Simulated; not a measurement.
# C₄H₁₂BrClN₂Zr: one molecule under many settings

How do the results and run time of C₄H₁₂BrClN₂Zr respond when the settings are drawn wide?

Program: an electronic-structure code, Gaussian basis. Level of theory: the settings change from run to run. These are calculated values, not measurements.

## 1. The geometry

An earlier PBE0-D4 in a triple-zeta def2 set relaxation fixed the geometry. Zr takes a core potential in def2 sets; no spin-orbit term is included.

SMILES `C[N](C)[Zr]([Cl])([Br])[N](C)C`, 21 atoms, charge 0, spin multiplicity 1.

Atoms are counted from 1 here; the program's logs count them from 0.

Bond lengths: C1–N2 1.439 Å, C1–H10 1.099 Å, C1–H11 1.099 Å, C1–H12 1.091 Å, N2–C3 1.447 Å, N2–Zr4 2.000 Å, C3–H13 1.098 Å, C3–H14 1.098 Å, C3–H15 1.098 Å, Zr4–Cl5 2.374 Å, Zr4–Br6 2.547 Å, Zr4–N7 1.997 Å, N7–C8 1.447 Å, N7–C9 1.442 Å, C8–H16 1.097 Å, C8–H17 1.098 Å, C8–H18 1.098 Å, C9–H19 1.092 Å and more. Angles: N2–C1–H10 111.4°, N2–C1–H11 111.2°, N2–C1–H12 110.6°, H10–C1–H11 107.4°, H10–C1–H12 108.2°, H11–C1–H12 107.9°, C1–N2–C3 113.4°, C1–N2–Zr4 133.7°, C3–N2–Zr4 112.9°, N2–C3–H13 111.5°, N2–C3–H14 111.5°, N2–C3–H15 111.2°, H13–C3–H14 108.6°, H13–C3–H15 106.9°, H14–C3–H15 106.9°, N2–Zr4–Cl5 108.9°, N2–Zr4–Br6 106.5°, N2–Zr4–N7 105.6° and more.

## 2. B2PLYP/ANO-RCC-VTZP

The input, in.yaml:

```yaml
crystal:
  periodic: [false, false, false]
  atoms:
    - {symbol: C, position_ang: [1.679636, -1.293075, 0.445080]}
    - {symbol: N, position_ang: [1.499089, 0.129375, 0.329534]}
    - {symbol: C, position_ang: [2.700729, 0.886298, 0.605510]}
    - {symbol: Zr, position_ang: [-0.070082, 1.291441, -0.102290]}
    - {symbol: Cl, position_ang: [0.453056, 2.617721, -1.999919]}
    - {symbol: Br, position_ang: [-0.569937, 2.644391, 1.997076]}
    - {symbol: N, position_ang: [-1.575427, 0.038815, -0.493235]}
    - {symbol: C, position_ang: [-2.030394, -0.729515, 0.644787]}
    - {symbol: C, position_ang: [-2.324512, -0.208045, -1.700069]}
    - {symbol: H, position_ang: [2.002695, -1.574632, 1.456925]}
    - {symbol: H, position_ang: [2.442848, -1.655474, -0.257139]}
    - {symbol: H, position_ang: [0.747525, -1.816607, 0.226343]}
    - {symbol: H, position_ang: [3.058707, 0.714849, 1.629054]}
    - {symbol: H, position_ang: [3.507166, 0.631543, -0.094421]}
    - {symbol: H, position_ang: [2.520663, 1.965405, 0.507521]}
    - {symbol: H, position_ang: [-3.076236, -0.505465, 0.890767]}
    - {symbol: H, position_ang: [-1.943467, -1.808895, 0.460966]}
    - {symbol: H, position_ang: [-1.435841, -0.499581, 1.538302]}
    - {symbol: H, position_ang: [-1.940464, 0.400120, -2.521280]}
    - {symbol: H, position_ang: [-2.258781, -1.262919, -1.998375]}
    - {symbol: H, position_ang: [-3.386984, 0.034231, -1.565087]}
basis:
  gaussian: {orbitals: ANO-RCC-VTZP}
hamiltonian: {xc: {name: B2PLYP}}
```

On the command line:

```console
dft run in.yaml --threads 4 --pin off --events-out ev --progress --plain --max-ram 66560MiB --backend cuda --devices 0, --max-vram 37GiB
```

The program printed:

```text
Functional definition: B2PLYP
  name "B2PLYP"
  cite "Grimme, J. Chem. Phys. 124, 034108 (2006) doi:10.1063/1.2148954"
  cite "Becke, Phys. Rev. A 38, 3098 (1988) doi:10.1103/PhysRevA.38.3098"
  cite "Lee, Yang & Parr, Phys. Rev. B 37, 785 (1988) doi:10.1103/PhysRevB.37.785"
  parameter a = 0.53
  parameter c = 0.27
  exchange = (1 - a)*b88_x + a*exact_x
  correlation = (1 - c)*lyp_c + c*(mp2_os + mp2_ss)
3022 factors; integrals over basis functions are off by at most 1.1e-3 eV
mean field evaluation 1: about -188671.1091 eV, gradient 7.7e1 eV
mean field evaluation 2: about -188671.5473 eV, gradient 7.6e1 eV
mean field evaluation 4: about -188683.6281 eV, gradient 2.0e1 eV
mean field evaluation 8: about -188684.4940 eV, gradient 4.3e-1 eV
mean field evaluation 16: about -188684.5109 eV, gradient 5.6e-4 eV
mean field -188684.51094455 eV, -6934.0278822570 hartree, gradient 6.1e-6 eV, S^2 0.000000; 0 other end points of the search recorded, 0 dependent functions left out
34 core orbitals not correlated: weight in the atoms' cores, before any rotation towards them, 1.000 or more for the frozen orbitals, at most 0.000 for the correlated occupied ones
reference -188684.51121914 eV, -6934.0278923481 hartree; 37, 37 occupied and 422, 422 virtual orbitals, 3022 factors
second order -64.73945325 eV of doubles, -0.00000000 eV of singles
Total energy: -188701.99087152 eV, -6934.6702577248 hartree
Relativity: scalar
```

Wall time 22 s (1 × H100 (card shared with other runs) with 4 threads of AMD EPYC 7R13, shared host); peak host memory 4 GiB.

## 3. PBE-QIDH/def2-SVP

in.yaml: that of step 2 with these lines changed.

```diff
@@ -25,3 +25,4 @@
 basis:
-  gaussian: {orbitals: ANO-RCC-VTZP}
-hamiltonian: {xc: {name: B2PLYP}}
+  gaussian: {orbitals: def2-SVP}
+hamiltonian: {xc: {name: PBE-QIDH}}
+output: {forces: true}
```

On the command line:

```console
dft run in.yaml --threads 4 --pin off --events-out ev --progress --plain --max-ram 66560MiB --backend cpu
```

The program printed:

```text
Functional definition: PBE-QIDH
  name "PBE-QIDH"
  cite "Brémond, Sancho-García, Pérez-Jiménez & Adamo, J. Chem. Phys. 141, 031101 (2014) doi:10.1063/1.4890314"
  cite "Perdew, Burke & Ernzerhof, Phys. Rev. Lett. 77, 3865 (1996) doi:10.1103/PhysRevLett.77.3865"
  parameter a = 3^(-1/3)
  parameter c = 1/3
  exchange = (1 - a)*pbe_x + a*exact_x
  correlation = (1 - c)*pbe_c + c*(mp2_os + mp2_ss)
2281 factors; integrals over basis functions are off by at most 1.5e-3 eV
mean field evaluation 1: about -91100.3781 eV, gradient 5.3e1 eV
mean field evaluation 2: about -91100.5573 eV, gradient 5.3e1 eV
mean field evaluation 4: about -91107.3288 eV, gradient 7.8e0 eV
mean field evaluation 8: about -91107.4987 eV, gradient 6.6e-1 eV
mean field evaluation 16: about -91107.5000 eV, gradient 6.5e-4 eV
mean field -91107.49995509 eV, -3348.1388684681 hartree, gradient 2.3e-6 eV, S^2 0.000000; 0 other end points of the search recorded, 0 dependent functions left out
20 core orbitals not correlated: weight in the atoms' cores, before any rotation towards them, 1.000 or more for the frozen orbitals, at most 0.000 for the correlated occupied ones
reference -91107.49998078 eV, -3348.1388694123 hartree; 37, 37 occupied and 168, 168 virtual orbitals, 2281 factors
second order -47.58894899 eV of doubles, -0.00000000 eV of singles
the calculation of the forces begins
Total energy: -91123.36296378 eV, -3348.7218232852 hartree
Atom 0 at     1.679636    -1.293075     0.445080 Å, force    -0.004429     0.161482    -0.011811 eV/Å
Atom 1 at     1.499089     0.129375     0.329534 Å, force     0.000254     0.021102     0.014695 eV/Å
Atom 2 at     2.700729     0.886298     0.605510 Å, force    -0.160456    -0.086116    -0.044533 eV/Å
Atom 3 at    -0.070082     1.291441    -0.102290 Å, force     0.051570    -0.068848     0.067395 eV/Å
Atom 4 at     0.453056     2.617721    -1.999919 Å, force    -0.028004    -0.013274     0.003467 eV/Å
Atom 5 at    -0.569937     2.644391     1.997076 Å, force     0.001288    -0.021635    -0.049846 eV/Å
Atom 6 at    -1.575427     0.038815    -0.493235 Å, force     0.001723    -0.025243     0.021315 eV/Å
Atom 7 at    -2.030394    -0.729515     0.644787 Å, force     0.064681     0.092604    -0.136735 eV/Å
Atom 8 at    -2.324512    -0.208045    -1.700069 Å, force     0.072608     0.021493     0.129560 eV/Å
Atom 9 at     2.002695    -1.574632     1.456925 Å, force     0.019889    -0.023657     0.088305 eV/Å
Atom 10 at     2.442848    -1.655474    -0.257139 Å, force     0.057224    -0.031231    -0.067579 eV/Å
Atom 11 at     0.747525    -1.816607     0.226343 Å, force    -0.106404    -0.067772    -0.025550 eV/Å
Atom 12 at     3.058707     0.714849     1.629054 Å, force     0.036679    -0.010834     0.095097 eV/Å
Atom 13 at     3.507166     0.631543    -0.094421 Å, force     0.077107    -0.019224    -0.063459 eV/Å
Atom 14 at     2.520663     1.965405     0.507521 Å, force    -0.028435     0.098750    -0.010828 eV/Å
Atom 15 at    -3.076236    -0.505465     0.890767 Å, force    -0.098712     0.023540     0.022873 eV/Å
Atom 16 at    -1.943467    -1.808895     0.460966 Å, force     0.010387    -0.095947    -0.012080 eV/Å
Atom 17 at    -1.435841    -0.499581     1.538302 Å, force     0.062393     0.028356     0.086051 eV/Å
Atom 18 at    -1.940464     0.400120    -2.521280 Å, force     0.045787     0.073645    -0.092060 eV/Å
Atom 19 at    -2.258781    -1.262919    -1.998375 Å, force     0.012996    -0.087094    -0.027487 eV/Å
Atom 20 at    -3.386984     0.034231    -1.565087 Å, force    -0.088144     0.029904     0.013212 eV/Å
Dipole moment:    -0.003536    -0.916606    -0.059473 e Å
```

It took 27 s on 4 threads of AMD EPYC 7R13, shared host; peak memory 1.1 GiB.

Largest force 0.187 eV/Å, dipole 4.41 D.

## 4. LC-wPBE/def2-TZVPP

This run has coordinates scaled by 1.25, a point charge of 2.00 e beside it, the search for lower states set to full.

The input, in.yaml:

```yaml
crystal:
  periodic: [false, false, false]
  atoms:
    - {symbol: C, position_ang: [2.099545, -1.616344, 0.556350]}
    - {symbol: N, position_ang: [1.873862, 0.161718, 0.411917]}
    - {symbol: C, position_ang: [3.375911, 1.107872, 0.756887]}
    - {symbol: Zr, position_ang: [-0.087603, 1.614302, -0.127862]}
    - {symbol: Cl, position_ang: [0.566321, 3.272151, -2.499899]}
    - {symbol: Br, position_ang: [-0.712421, 3.305489, 2.496345]}
    - {symbol: N, position_ang: [-1.969284, 0.048519, -0.616544]}
    - {symbol: C, position_ang: [-2.537993, -0.911894, 0.805983]}
    - {symbol: C, position_ang: [-2.905640, -0.260056, -2.125087]}
    - {symbol: H, position_ang: [2.503369, -1.968290, 1.821156]}
    - {symbol: H, position_ang: [3.053560, -2.069343, -0.321423]}
    - {symbol: H, position_ang: [0.934407, -2.270759, 0.282929]}
    - {symbol: H, position_ang: [3.823383, 0.893562, 2.036317]}
    - {symbol: H, position_ang: [4.383957, 0.789428, -0.118026]}
    - {symbol: H, position_ang: [3.150829, 2.456756, 0.634402]}
    - {symbol: H, position_ang: [-3.845295, -0.631832, 1.113459]}
    - {symbol: H, position_ang: [-2.429334, -2.261119, 0.576207]}
    - {symbol: H, position_ang: [-1.794801, -0.624477, 1.922878]}
    - {symbol: H, position_ang: [-2.425579, 0.500150, -3.151600]}
    - {symbol: H, position_ang: [-2.823477, -1.578649, -2.497969]}
    - {symbol: H, position_ang: [-4.233730, 0.042789, -1.956358]}
basis:
  gaussian: {orbitals: def2-TZVPP, point_charges: [{charge: 2.00, position_ang: [6.902, -0.098, -0.580]}]}
hamiltonian: {xc: {name: LC-wPBE}}
scf: {lower_state_search: full}
```

On the command line:

```console
dft run in.yaml --threads 4 --pin off --events-out ev --progress --plain --max-ram 66560MiB --backend cuda --devices 0, --max-vram 37GiB
```

The program printed:

```text
Functional definition: LC-wPBE
  name "LC-wPBE"
  cite "Vydrov & Scuseria, J. Chem. Phys. 125, 234109 (2006) doi:10.1063/1.2409292"
  cite "Heyd & Scuseria, J. Chem. Phys. 120, 7274 (2004) doi:10.1063/1.1668634"
  cite "Ernzerhof & Perdew, J. Chem. Phys. 109, 3313 (1998) doi:10.1063/1.476928"
  cite "Perdew, Burke & Ernzerhof, Phys. Rev. Lett. 77, 3865 (1996) doi:10.1103/PhysRevLett.77.3865"
  parent pbe
  parameter omega = 0.4/bohr
  exchange = pbe_x_sr(omega) + exact_x_lr(omega)
  correlation = pbe_c
2720 factors; their error is unknown
846 factors; integrals over basis functions are off by at most 5.8e-5 eV
mean field evaluation 1: about -91130.4564 eV, gradient 6.6e1 eV
mean field evaluation 2: about -90943.3979 eV, gradient 3.0e2 eV
mean field evaluation 4: about -91143.8315 eV, gradient 1.2e1 eV
mean field evaluation 8: about -91144.2747 eV, gradient 4.4e-1 eV
mean field evaluation 16: about -91144.2051 eV, gradient 1.1e-2 eV
mean field evaluation 32: about -91091.8176 eV, gradient 1.4e2 eV
mean field evaluation 64: about -91140.0696 eV, gradient 3.2e1 eV
mean field evaluation 96: about -91141.7191 eV, gradient 3.0e1 eV
mean field -91144.20508767 eV, -3349.4877572108 hartree, gradient 5.9e-5 eV, S^2 0.000000; 3 other end points of the search recorded, 0 dependent functions left out
reference -91144.20508768 eV, -3349.4877572113 hartree; 57, 57 occupied and 443, 443 virtual orbitals, 2720 factors
Total energy: -91144.20508768 eV, -3349.4877572113 hartree
```

Run time: 7 s. Hardware: 1 × H100 (card shared with other runs) with 4 threads of AMD EPYC 7R13, shared host; peak host memory 1.1 GiB.

## 5. PBE/def2-TZVPD

This run has a grid of angular degree 47, D3(BJ) dispersion.

The input, in.yaml:

```yaml
crystal:
  periodic: [false, false, false]
  atoms:
    - {symbol: C, position_ang: [1.679636, -1.293075, 0.445080]}
    - {symbol: N, position_ang: [1.499089, 0.129375, 0.329534]}
    - {symbol: C, position_ang: [2.700729, 0.886298, 0.605510]}
    - {symbol: Zr, position_ang: [-0.070082, 1.291441, -0.102290]}
    - {symbol: Cl, position_ang: [0.453056, 2.617721, -1.999919]}
    - {symbol: Br, position_ang: [-0.569937, 2.644391, 1.997076]}
    - {symbol: N, position_ang: [-1.575427, 0.038815, -0.493235]}
    - {symbol: C, position_ang: [-2.030394, -0.729515, 0.644787]}
    - {symbol: C, position_ang: [-2.324512, -0.208045, -1.700069]}
    - {symbol: H, position_ang: [2.002695, -1.574632, 1.456925]}
    - {symbol: H, position_ang: [2.442848, -1.655474, -0.257139]}
    - {symbol: H, position_ang: [0.747525, -1.816607, 0.226343]}
    - {symbol: H, position_ang: [3.058707, 0.714849, 1.629054]}
    - {symbol: H, position_ang: [3.507166, 0.631543, -0.094421]}
    - {symbol: H, position_ang: [2.520663, 1.965405, 0.507521]}
    - {symbol: H, position_ang: [-3.076236, -0.505465, 0.890767]}
    - {symbol: H, position_ang: [-1.943467, -1.808895, 0.460966]}
    - {symbol: H, position_ang: [-1.435841, -0.499581, 1.538302]}
    - {symbol: H, position_ang: [-1.940464, 0.400120, -2.521280]}
    - {symbol: H, position_ang: [-2.258781, -1.262919, -1.998375]}
    - {symbol: H, position_ang: [-3.386984, 0.034231, -1.565087]}
basis:
  gaussian: {orbitals: def2-TZVPD, final_grid: {core_spheres: 20, valence_spheres: 16, degree: 47}}
hamiltonian: {xc: {name: PBE}, dispersion: d3bj}
```

Launched as before.

The program printed:

```text
Functional definition: PBE
  name "PBE"
  cite "Perdew, Burke & Ernzerhof, Phys. Rev. Lett. 77, 3865 (1996) doi:10.1103/PhysRevLett.77.3865"
  parent pbe
  parameter kappa = 0.804
  parameter beta = 0.06672455060314922
  exchange = pbe_x(kappa = kappa, mu = beta*pi^2/3)
  correlation = pbe_c(beta = beta)
2687 factors; their error is unknown
mean field evaluation 1: about -91127.6418 eV, gradient 1.1e2 eV
mean field evaluation 2: about -90843.4968 eV, gradient 3.4e2 eV
mean field evaluation 4: about -91144.7278 eV, gradient 7.6e1 eV
mean field evaluation 8: about -91157.8248 eV, gradient 1.4e0 eV
mean field evaluation 16: about -91157.7512 eV, gradient 1.1e-3 eV
mean field -91157.75117687 eV, -3349.9855668069 hartree, gradient 6.0e-5 eV, S^2 0.000000; 0 other end points of the search recorded, 0 dependent functions left out
reference -91157.75126542 eV, -3349.9855700610 hartree; 57, 57 occupied and 416, 416 virtual orbitals, 2687 factors
Total energy: -91158.40774844 eV, -3350.0096953670 hartree
```

Wall time 3.8 s (1 × H100 (card shared with other runs) with 4 threads of AMD EPYC 7R13, shared host); peak host memory 1.1 GiB.

## 6. PBEsol/def2-mTZVP

Options: multiplicity 3, restricted open-shell orbitals, D4 dispersion.

in.yaml: that of step 5 with these lines changed.

```diff
@@ -25,3 +25,5 @@
 basis:
-  gaussian: {orbitals: def2-TZVPD, final_grid: {core_spheres: 20, valence_spheres: 16, degree: 47}}
-hamiltonian: {xc: {name: PBE}, dispersion: d3bj}
+  gaussian: {orbitals: def2-mTZVP}
+magnetization: {spin_polarized: false, initial_magnetization: 2}
+hamiltonian: {xc: {name: PBEsol}, dispersion: d4}
+output: {forces: true}
```

On the command line:

```console
dft run in.yaml --threads 4 --pin off --events-out ev --progress --plain --max-ram 66560MiB --backend cpu
```

The program printed:

```text
Functional definition: PBEsol
  name "PBEsol"
  cite "Perdew et al., Phys. Rev. Lett. 100, 136406 (2008) doi:10.1103/PhysRevLett.100.136406"
  cite "Perdew, Burke & Ernzerhof, Phys. Rev. Lett. 77, 3865 (1996) doi:10.1103/PhysRevLett.77.3865"
  parent pbesol
  exchange = pbesol_x
  correlation = pbesol_c
2456 factors; their error is unknown
mean field evaluation 1: about -91018.8872 eV, gradient 1.2e2 eV
mean field evaluation 2: about -90595.5876 eV, gradient 3.6e2 eV
mean field evaluation 4: about -91042.5950 eV, gradient 6.7e1 eV
mean field evaluation 8: about -91054.7245 eV, gradient 2.0e1 eV
mean field evaluation 16: about -91055.9821 eV, gradient 7.8e0 eV
mean field evaluation 32: about -90848.5563 eV, gradient 2.8e2 eV
mean field evaluation 64: about -91055.9490 eV, gradient 5.4e0 eV
mean field evaluation 96: about -91056.0371 eV, gradient 1.1e0 eV
mean field evaluation 128: about -91055.7252 eV, gradient 3.7e-1 eV
mean field evaluation 160: about -91023.2611 eV, gradient 9.9e1 eV
mean field evaluation 192: about -91047.3222 eV, gradient 2.3e1 eV
mean field evaluation 224: about -91055.9797 eV, gradient 4.0e0 eV
mean field evaluation 256: about -91055.9596 eV, gradient 5.5e0 eV
mean field evaluation 288: about -91055.7298 eV, gradient 1.6e-1 eV
mean field -91056.08258074 eV, -3346.2493148127 hartree, gradient 1.2e-5 eV, S^2 2.000000; 22 other end points of the search recorded, 0 dependent functions left out
the calculation of the forces begins
reference -91056.08266843 eV, -3346.2493180354 hartree; 58, 56 occupied and 183, 185 virtual orbitals, 2456 factors
Total energy: -91056.34038105 eV, -3346.2587887992 hartree
Atom 0 at     1.679636    -1.293075     0.445080 Å, force    -0.211391     0.378023     0.096291 eV/Å
Atom 1 at     1.499089     0.129375     0.329534 Å, force     2.102361    -1.510353     0.345249 eV/Å
Atom 2 at     2.700729     0.886298     0.605510 Å, force    -0.286965    -0.039872    -0.138551 eV/Å
Atom 3 at    -0.070082     1.291441    -0.102290 Å, force    -0.152691     2.786802     0.286996 eV/Å
Atom 4 at     0.453056     2.617721    -1.999919 Å, force     0.305440     0.327534    -0.759099 eV/Å
Atom 5 at    -0.569937     2.644391     1.997076 Å, force    -0.272541     0.203559     0.370381 eV/Å
Atom 6 at    -1.575427     0.038815    -0.493235 Å, force    -1.697170    -1.377042    -0.240775 eV/Å
Atom 7 at    -2.030394    -0.729515     0.644787 Å, force     0.176091    -0.033871    -0.306893 eV/Å
Atom 8 at    -2.324512    -0.208045    -1.700069 Å, force     0.184851     0.209454     0.257717 eV/Å
Atom 9 at     2.002695    -1.574632     1.456925 Å, force     0.183300    -0.094468     0.307281 eV/Å
Atom 10 at     2.442848    -1.655474    -0.257139 Å, force     0.325969    -0.128157    -0.231509 eV/Å
Atom 11 at     0.747525    -1.816607     0.226343 Å, force    -0.303508    -0.131252    -0.091756 eV/Å
Atom 12 at     3.058707     0.714849     1.629054 Å, force     0.146316    -0.121686     0.336963 eV/Å
Atom 13 at     3.507166     0.631543    -0.094421 Å, force     0.307733    -0.156923    -0.189274 eV/Å
Atom 14 at     2.520663     1.965405     0.507521 Å, force    -0.091631     0.255578    -0.040150 eV/Å
Atom 15 at    -3.076236    -0.505465     0.890767 Å, force    -0.420742     0.026077     0.076467 eV/Å
Atom 16 at    -1.943467    -1.808895     0.460966 Å, force    -0.109566    -0.509432    -0.087099 eV/Å
Atom 17 at    -1.435841    -0.499581     1.538302 Å, force     0.135192     0.114577     0.179769 eV/Å
Atom 18 at    -1.940464     0.400120    -2.521280 Å, force     0.169701     0.206856    -0.155877 eV/Å
Atom 19 at    -2.258781    -1.262919    -1.998375 Å, force    -0.050830    -0.396800    -0.061372 eV/Å
Atom 20 at    -3.386984     0.034231    -1.565087 Å, force    -0.439919    -0.008608     0.045242 eV/Å
Dipole moment:     0.113910    -1.313774     0.086020 e Å
```

Wall time 86 s (4 threads of AMD EPYC 7R13, shared host); peak memory 1.2 GiB.

Largest force 2.806 eV/Å, dipole 6.35 D.

[end of part 1 of 2]
